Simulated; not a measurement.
**CdF2: how the settings move a relaxation**

How sensitive is a relaxation of CdF2 to its settings? A reference run comes first, then one run with altered input.

Program: an electronic-structure code. Level of theory: reference: DFT, PBEsol, PAW with the program's default frozen-core files, scalar-relativistic; relaxation of cell and atoms. These are calculated values, not measurements.

### 1 Starting point

It takes space group Fm-3m (No. 225, cubic). The conventional cell has a = 5.388 Å, b = 5.388 Å, c = 5.388 Å, α = 90.00°, β = 90.00°, γ = 90.00°. Cd (site symmetry m-3m) is surrounded by 8 F at 2.33 Å. F (site symmetry -43m) is surrounded by 4 Cd at 2.33 Å.

As a file:

```
Cd F
1.0
     0.00000    2.69400    2.69400
     2.69400    0.00000    2.69400
     2.69400    2.69400    0.00000
Cd F
1 2
Cartesian
  0.0000 0.0000 0.0000
  1.3470 1.3470 1.3470
  4.0410 4.0410 4.0410
```

### 2 Reference

File input.yaml:

```yaml
crystal:
  lattice:
    - [0.0, 2.694, 2.694]
    - [2.694, 0.0, 2.694]
    - [2.694, 2.694, 0.0]
  atoms:
    - { symbol: Cd, position: [0.0, 0.0, 0.0] }
    - { symbol: F, position: [0.25, 0.25, 0.25] }
    - { symbol: F, position: [0.75, 0.75, 0.75] }
kpoints:
  mp_grid: { grid: [12, 12, 12] }
scf:
  occupations: { method: fermi_dirac, width: 0.1 }
hamiltonian:
  xc: pbesol
  pseudopotentials: { kind: paw }
relax:
  f_tol: 0.002
  max_steps: 80
  cell: {}
output:
  forces: true
  stress: true
```

Launch:

```
$ dft run input.yaml --threads 2 --pin off --max-ram 5120MiB --backend cpu --events-out ev --progress --plain --runs-dir out
```

From the output:

```text
[...]
Basis set: ecut = 420 eV, 749 PW (Γ), exchange–correlation on 54×54×54 points (8 copies of the dense FFT grid, shifted against one another)
[...]
k-points: 72 of 1728
[...]
SCF iter   1: F=—  HF=-9785.883510 eV  |F-HF|=—  |Δ(HF+E_count)|=         —  Δρ=1.67e-2  dr2=7.02e-2  ethr=1.77e-3  ⟨swp⟩=5.1  Hψ=5949  notcnv=0
preconditioner: auto → none  [insulator: Δε(μ)=2.747 eV  Ē_g=16.298 eV  σ=0.100 eV  W_gap=1.00  n_scr=14 (ndim 8)  ℏωp=30.3 eV  f_vac=0.125  D(μ)=0.00/eV (n_scr^D=0)  ε∞_Penn≈4.5]
SCF iter   2: F=—  HF=-9785.867986 eV  |F-HF|=—  |Δ(HF+E_count)|=   1.55e-2  Δρ=8.21e-3  dr2=1.51e-2  ethr=2.07e-4  ⟨swp⟩=2.0  Hψ=3302  notcnv=0
[...]
relax step   1: F+E_penalty+E_count = -9785.86353462 eV  Δ(F+E_penalty+E_count) = +0.000e0 eV  max|allowed force component| = 6.168e-18 eV/Å  Δτ_max = 0.0000 Å  P = -0.246 GPa  Ω = 39.104 Å³  (6 SCF iters, dr2 threshold 1.00e-7 eV, accepted)
[...]
relax step   2: F+E_penalty+E_count = -9785.86395931 eV  Δ(F+E_penalty+E_count) = -4.247e-4 eV  max|allowed force component| = 2.544e-17 eV/Å  Δτ_max = 0.0000 Å  P = -0.002 GPa  Ω = 39.022 Å³  energy of the carried Pulay correction = +3.613e-4 eV  (4 SCF iters
[...]
SCF iter   4: F=—  HF=-9785.863625 eV  |F-HF|=—  |Δ(HF+E_count)|=   1.10e-9  Δρ=1.07e-6  dr2=2.84e-10  ethr=1.23e-11  ⟨swp⟩=2.1  Hψ=2377  notcnv=0
SCF iter   5: F=-9785.863625 eV  HF=-9785.863625 eV  |F-HF|=1.09e-11  |Δ(HF+E_count)|=  1.64e-11  Δρ=1.99e-7  dr2=5.71e-12  ethr=1.00e-12  ⟨swp⟩=3.9  Hψ=6843  notcnv=0
[...]
relax step   3: F+E_penalty+E_count = -9785.86362511 eV  Δ(F+E_penalty+E_count) = +3.342e-4 eV  max|allowed force component| = 3.161e-17 eV/Å  Δτ_max = 0.0000 Å  P = -0.019 GPa  Ω = 39.022 Å³  stress off target by 1.94e-2 GPa  SCF on the basis re-selected at t
[...]
SCF converged after 5 iterations
Free energy (F): -9785.863625 eV
[...]
E sigma→0 (E₀):  -9785.863625 eV
[...]
Fermi energy:    8.070547 eV
[...]
  P = ⅓ Tr σ = -0.0194 GPa (-0.194 kbar)
--- Relaxed structure (2 steps of the walk, 2 accepted, 1 SCFs on fresh bases) ---
[...]
```

Wall time 3.7 s (2 threads of Intel Xeon Platinum 8259CL at 2.50GHz (Skylake/Cascade Lake), shared host); peak memory 0.42 GiB.

### 3 The same system, input altered

Edit input.yaml of step 2 so:

```diff
@@ -10,5 +10,5 @@
 kpoints:
-  mp_grid: { grid: [12, 12, 12] }
+  mp_grid: { grid: [8, 8, 8] }
 scf:
-  occupations: { method: fermi_dirac, width: 0.1 }
+  occupations: { method: fixed }
 hamiltonian:
@@ -23 +23,4 @@
   stress: true
+basis:
+  ecutrho_ratio: 6
+  xc_grid: 3
```

Launch:

```
$ dft run input.yaml --threads 2 --pin off --max-ram 5120MiB --backend cpu --events-out ev --progress --plain --runs-dir out
```

What it wrote:

```text
Engine: dft
Pseudopotentials: kind: paw
Pseudopotential: Cd, paw, valence charge 20, recommended cutoff 420 eV (normal), Cd.paw
Pseudopotential: F, paw, valence charge 7, recommended cutoff 420 eV (normal), F.paw
Functional definition: PBEsol
  exchange = pbesol_x
  correlation = pbesol_c
Crystal: 3 atoms, lattice volume = 39.104 Å³
Basis set: ecut = 420 eV, 749 PW (Γ), exchange–correlation on 96×96×96 points (27 copies of the dense FFT grid, shifted against one another)
Bands: 21, of which v1, the nominal top of the filled ones, is band 17 counted from 1 (16 counted from 0)
Symmetry: 48 space group operations
Space group: Fm-3m (ITA 225), of the structure as read, at distance tolerance 3.4e-5 Å
k-points: 29 of 512
Non-local potential: Cd, projectors of the file, l = 0: 3, l = 1: 2, l = 2: 2, l = 3: 1
Non-local potential: F, projectors of the file, l = 0: 2, l = 1: 2, l = 2: 1
PAW form: soft (Blöchl's): semilocal exchange-correlation on the pseudo side does not see the compensation charge
PAW frozen core: Cd, regenerated for the run's functional, and the local potential with it (the file was generated under x = pbe(κ = 0.804, μ = 0.2195149727645171), c = pbe(β = 0.06672455060314922))
PAW frozen core: F, regenerated for the run's functional, and the local potential with it (the file was generated under x = pbe(κ = 0.804, μ = 0.2195149727645171), c = pbe(β = 0.06672455060314922))
PAW one-centre angular grid: Cd, 590 points (default); XC on 64 Gauss nodes
PAW one-centre angular grid: F, 110 points (default); XC on 64 Gauss nodes
Initial density: superposition of atomic densities (neutral atoms: chi_scale 0, normalization atom), corrected by the library's trained network
Initial wavefunctions: pseudopotential atomic-orbital guess
Functional: x = pbesol(κ = 0.804, μ = 0.12345679012345678), c = pbesol(β = 0.046)
SCF iter   1: F=—  HF=-9785.883515 eV  |F-HF|=—  |Δ(HF+E_count)|=         —  Δρ=1.67e-2  dr2=7.02e-2  ethr=1.77e-3  ⟨swp⟩=4.2  Hψ=2174  notcnv=0  defer=38
preconditioner: auto → none  [insulator: Δε(μ)=2.747 eV  Ē_g=16.300 eV  n_scr=14 (ndim 8)  ℏωp=30.3 eV  f_vac=0.128  ε∞_Penn≈4.5]
SCF iter   2: F=—  HF=-9785.867992 eV  |F-HF|=—  |Δ(HF+E_count)|=   1.55e-2  Δρ=8.21e-3  dr2=1.51e-2  ethr=2.06e-4  ⟨swp⟩=2.0  Hψ=1278  notcnv=0  defer=56
SCF iter   3: F=—  HF=-9785.863480 eV  |F-HF|=—  |Δ(HF+E_count)|=   4.51e-3  Δρ=8.48e-4  dr2=1.51e-4  ethr=4.43e-5  ⟨swp⟩=2.0  Hψ=1031  notcnv=0  defer=56
SCF iter   4: F=—  HF=-9785.863492 eV  |F-HF|=—  |Δ(HF+E_count)|=   1.23e-5  Δρ=3.91e-4  dr2=2.14e-5  ethr=4.44e-7  ⟨swp⟩=2.3  Hψ=847  notcnv=0  defer=38
SCF iter   5: F=—  HF=-9785.863502 eV  |F-HF|=—  |Δ(HF+E_count)|=   9.40e-6  Δρ=1.48e-5  dr2=3.28e-8  ethr=6.29e-8  ⟨swp⟩=2.7  Hψ=1098  notcnv=0  defer=5
SCF iter   6: F=-9785.863502 eV  HF=-9785.863502 eV  |F-HF|=3.50e-9  |Δ(HF+E_count)|=   8.63e-8  Δρ=2.96e-6  dr2=9.87e-10  ethr=9.66e-11  ⟨swp⟩=2.0  Hψ=1990  notcnv=0
SCF 1 converged in 6 iterations: F = -9785.863502 eV  dr2 = 9.87e-10
relax step   1: F+E_penalty+E_count = -9785.86350164 eV  Δ(F+E_penalty+E_count) = +0.000e0 eV  max|allowed force component| = 5.011e-18 eV/Å  Δτ_max = 0.0000 Å  P = -0.245 GPa  Ω = 39.104 Å³  (6 SCF iters, dr2 threshold 1.00e-7 eV, accepted)
Crystal: 3 atoms, lattice volume = 39.022 Å³
Initial density: handed on by an earlier stage of this run
Initial wavefunctions: those handed on with the density
iter 1 solved again at ethr=1.54e-7 eV; its pass at ethr=3.10e-3 eV (dr2=5.23e-5 eV) is discarded
SCF iter   1: F=—  HF=-9785.863943 eV  |F-HF|=—  |Δ(HF+E_count)|=         —  Δρ=2.60e-4  dr2=3.97e-5  ethr=1.54e-7  ⟨swp⟩=2.7  Hψ=2730  notcnv=0
automatic band count: iteration 1 solves 20 bands in place of 21: the levels show a gap, and the empty bands left out lie too high to hold charge; the band table lists the bands solved (type scf.n_extra_bands for more)
preconditioner: auto → none  [insulator: Δε(μ)=2.939 eV  Ē_g=15.450 eV  n_scr=14 (ndim 8)  ℏωp=30.3 eV  f_vac=0.125  ε∞_Penn≈4.8]
SCF iter   2: F=—  HF=-9785.863930 eV  |F-HF|=—  |Δ(HF+E_count)|=   1.30e-5  Δρ=2.27e-4  dr2=9.09e-6  ethr=1.17e-7  ⟨swp⟩=2.0  Hψ=899  notcnv=0  defer=1
SCF iter   3: F=—  HF=-9785.863927 eV  |F-HF|=—  |Δ(HF+E_count)|=   2.51e-6  Δρ=5.64e-5  dr2=8.35e-7  ethr=2.67e-8  ⟨swp⟩=2.0  Hψ=936  notcnv=0
SCF iter   4: F=-9785.863927 eV  HF=-9785.863927 eV  |F-HF|=4.44e-8  |Δ(HF+E_count)|=   2.70e-7  Δρ=1.93e-5  dr2=8.97e-8  ethr=4.43e-10  ⟨swp⟩=4.0  Hψ=1973  notcnv=0
SCF 2 converged in 4 iterations: F = -9785.863927 eV  dr2 = 8.97e-8
relax step   2: F+E_penalty+E_count = -9785.86392698 eV  Δ(F+E_penalty+E_count) = -4.253e-4 eV  max|allowed force component| = 2.930e-17 eV/Å  Δτ_max = 0.0000 Å  P = -0.002 GPa  Ω = 39.022 Å³  energy of the carried Pulay correction = +3.621e-4 eV  (4 SCF iters, dr2 threshold 1.51e-7 eV, accepted)
Initial wavefunctions: pseudopotential atomic-orbital guess (no wavefunctions were taken with the density)
iter 1 solved again at ethr=1.56e-8 eV; its pass at ethr=3.10e-3 eV (dr2=5.29e-6 eV) is discarded
SCF iter   1: F=—  HF=-9785.863652 eV  |F-HF|=—  |Δ(HF+E_count)|=         —  Δρ=1.57e-5  dr2=6.64e-8  ethr=1.56e-8  ⟨swp⟩=3.0  Hψ=3908  notcnv=0  defer=56
preconditioner: auto → none  [insulator: Δε(μ)=2.943 eV  Ē_g=16.411 eV  n_scr=14 (ndim 8)  ℏωp=30.3 eV  f_vac=0.125  ε∞_Penn≈4.4]
SCF iter   2: F=—  HF=-9785.863646 eV  |F-HF|=—  |Δ(HF+E_count)|=   6.52e-6  Δρ=8.77e-6  dr2=1.01e-8  ethr=1.95e-10  ⟨swp⟩=2.3  Hψ=932  notcnv=0  defer=18
SCF iter   3: F=—  HF=-9785.863646 eV  |F-HF|=—  |Δ(HF+E_count)|=   4.20e-9  Δρ=3.02e-6  dr2=2.46e-9  ethr=2.98e-11  ⟨swp⟩=2.9  Hψ=1107  notcnv=0  defer=18
SCF iter   4: F=—  HF=-9785.863646 eV  |F-HF|=—  |Δ(HF+E_count)|=  3.55e-10  Δρ=1.21e-6  dr2=3.41e-10  ethr=7.24e-12  ⟨swp⟩=2.0  Hψ=986  notcnv=0  defer=18
SCF iter   5: F=-9785.863646 eV  HF=-9785.863646 eV  |F-HF|=7.28e-12  |Δ(HF+E_count)|=  9.82e-11  Δρ=1.65e-7  dr2=4.56e-12  ethr=1.00e-12  ⟨swp⟩=4.0  Hψ=2891  notcnv=0
SCF 3 converged in 5 iterations: F = -9785.863646 eV  dr2 = 4.56e-12
relax step   3: F+E_penalty+E_count = -9785.86364591 eV  Δ(F+E_penalty+E_count) = +2.811e-4 eV  max|allowed force component| = 2.159e-17 eV/Å  Δτ_max = 0.0000 Å  P = -0.020 GPa  Ω = 39.022 Å³  stress off target by 1.96e-2 GPa  SCF on the basis re-selected at this cell (its energy is not comparable with the rows above)  (5 SCF iters)
basis re-selected at this cell: Δ(F+E_penalty+E_count) = +2.811e-4 eV, ΔP = -0.017 GPa vs the last step (what re-selecting the basis moved, of the pressure what is left beyond the Pulay correction that the steps carried, after the strain that the cell walked since its last selection, with what the two solves' SCF thresholds leave and, on support functions, any second-order correction that the steps lacked; it is no measure of the basis error at this ecutwfc). This SCF's stress stands 1.96e-2 GPa from its target on what of the cell is left free (relax.cell.stress_tol is 5.00e-2 GPa) and its largest allowed force component is 2.16e-17 eV/Å (relax.f_tol is 2.00e-3 eV/Å): within both
SCF converged after 5 iterations
Free energy (F): -9785.863646 eV
Harris-Foulkes:  -9785.863646 eV  (|F-HF|=7.28e-12)
Internal energy: -9785.863646 eV  (E = F + TS)
E sigma→0 (E₀):  -9785.863646 eV
Fermi energy:    6.343516 eV
--- Per-component energies (eV) ---
  E_band       = -482.964697
  E_kinetic    = 916.819276
  E_local      = -4228.582050  (includes V_loc(G=0)·N_el)
  E_nonlocal   = 187.996423
  E_hartree    = 1869.632546
  E_xc         = -331.104845
  E_vxc        = -421.757064  (∫ρ·V_xc dr)
  E_paw        = -4404.542030  (= ΣΔE_a)
  E_vpaw       = -676.707187  (= ΣTr[D̂ρ^β])
  E_aug_tail   = 0.000778  (compensation charges beyond the density's cutoff)
  E_ewald      = -3796.510589
  E_core_change = 0.426845  (= ΣΔE_core)
  E_smearing   = -0.000000  (= −TS)
  E_closure    = -0.000000  (closes the sum)
  Σ components = -9785.863646   (vs F -9785.863646, Δ=0.00e0)
--- Forces (eV/Å), atoms counted from 1 ---
  atom   1  Cd    -0.00000000     0.00000000    -0.00000000
  atom   2  F      0.00000000     0.00000000     0.00000000
  atom   3  F     -0.00000000    -0.00000000    -0.00000000
  max |Σ_I F_I| component: 4.63e-18 eV/Å
--- Stress (GPa, compression-positive) ---
       -0.019639      -0.000000      -0.000000
       -0.000000      -0.019639      -0.000000
       -0.000000      -0.000000      -0.019639
  P = ⅓ Tr σ = -0.0196 GPa (-0.196 kbar)
--- Relaxed structure (2 steps of the walk, 2 accepted, 1 SCFs on fresh bases) ---
  F+E_penalty+E_count = -9785.86364591 eV   max|allowed force component| = 2.159e-17 eV/Å   (the final SCF, on the basis selected at the relaxed cell)
  cell:  # Å, volume = 39.0222 Å³
    - [-1.305689083429495e-34, 2.6921167556132275, 2.6921167556132275]
    - [2.6921167556132275, -3.1846075205597433e-35, 2.6921167556132275]
    - [2.6921167556132275, 2.6921167556132275, -6.050754289063513e-35]
  atoms:
    - { symbol: Cd, position: [-2.593980439923932e-35, 2.941499350535751e-35, 2.3581640362944847e-36] }
    - { symbol: F, position: [0.25, 0.25, 0.25] }
    - { symbol: F, position: [0.75, 0.75, 0.75] }
```

Wall time 2.3 s (2 threads of Intel Xeon Platinum 8259CL at 2.50GHz (Skylake/Cascade Lake), shared host); peak memory 0.41 GiB.

### 4 Can this result be trusted?

The run converged and reported no error. That alone doesn't make the input a sound one.

Fixed occupations are right only where a gap separates filled from empty bands at every k-point. This system has one (2.94 eV on the mesh), so they are sound here.

The occupations need no remedy; a run with other occupations serves as a check.

Changing the k-point mesh, smearing and numerical grids hardly moves the energy: 0.0 meV/atom. Cost: 2.3 s against 3.7 s.

### 5 Comparison

```
                                                                            run     ending       energy change  pressure (GPa)  gap (eV)  force (eV/Å)  cycles   time
                                                                      reference  converged                   0             0.0      2.94          0.00      15  3.7 s
1: mp_grid.grid [8, 8, 8], occupations.method fixed, ecutrho_ratio 6, xc_grid 3  converged  0.0 meV/atom (σ→0)             0.0      2.94          0.00      15  2.3 s
```

What this shows: Changing the k-point mesh, smearing and numerical grids leaves the energy as it was (0.0 meV/atom). Cost: 2.3 s against 3.7 s.
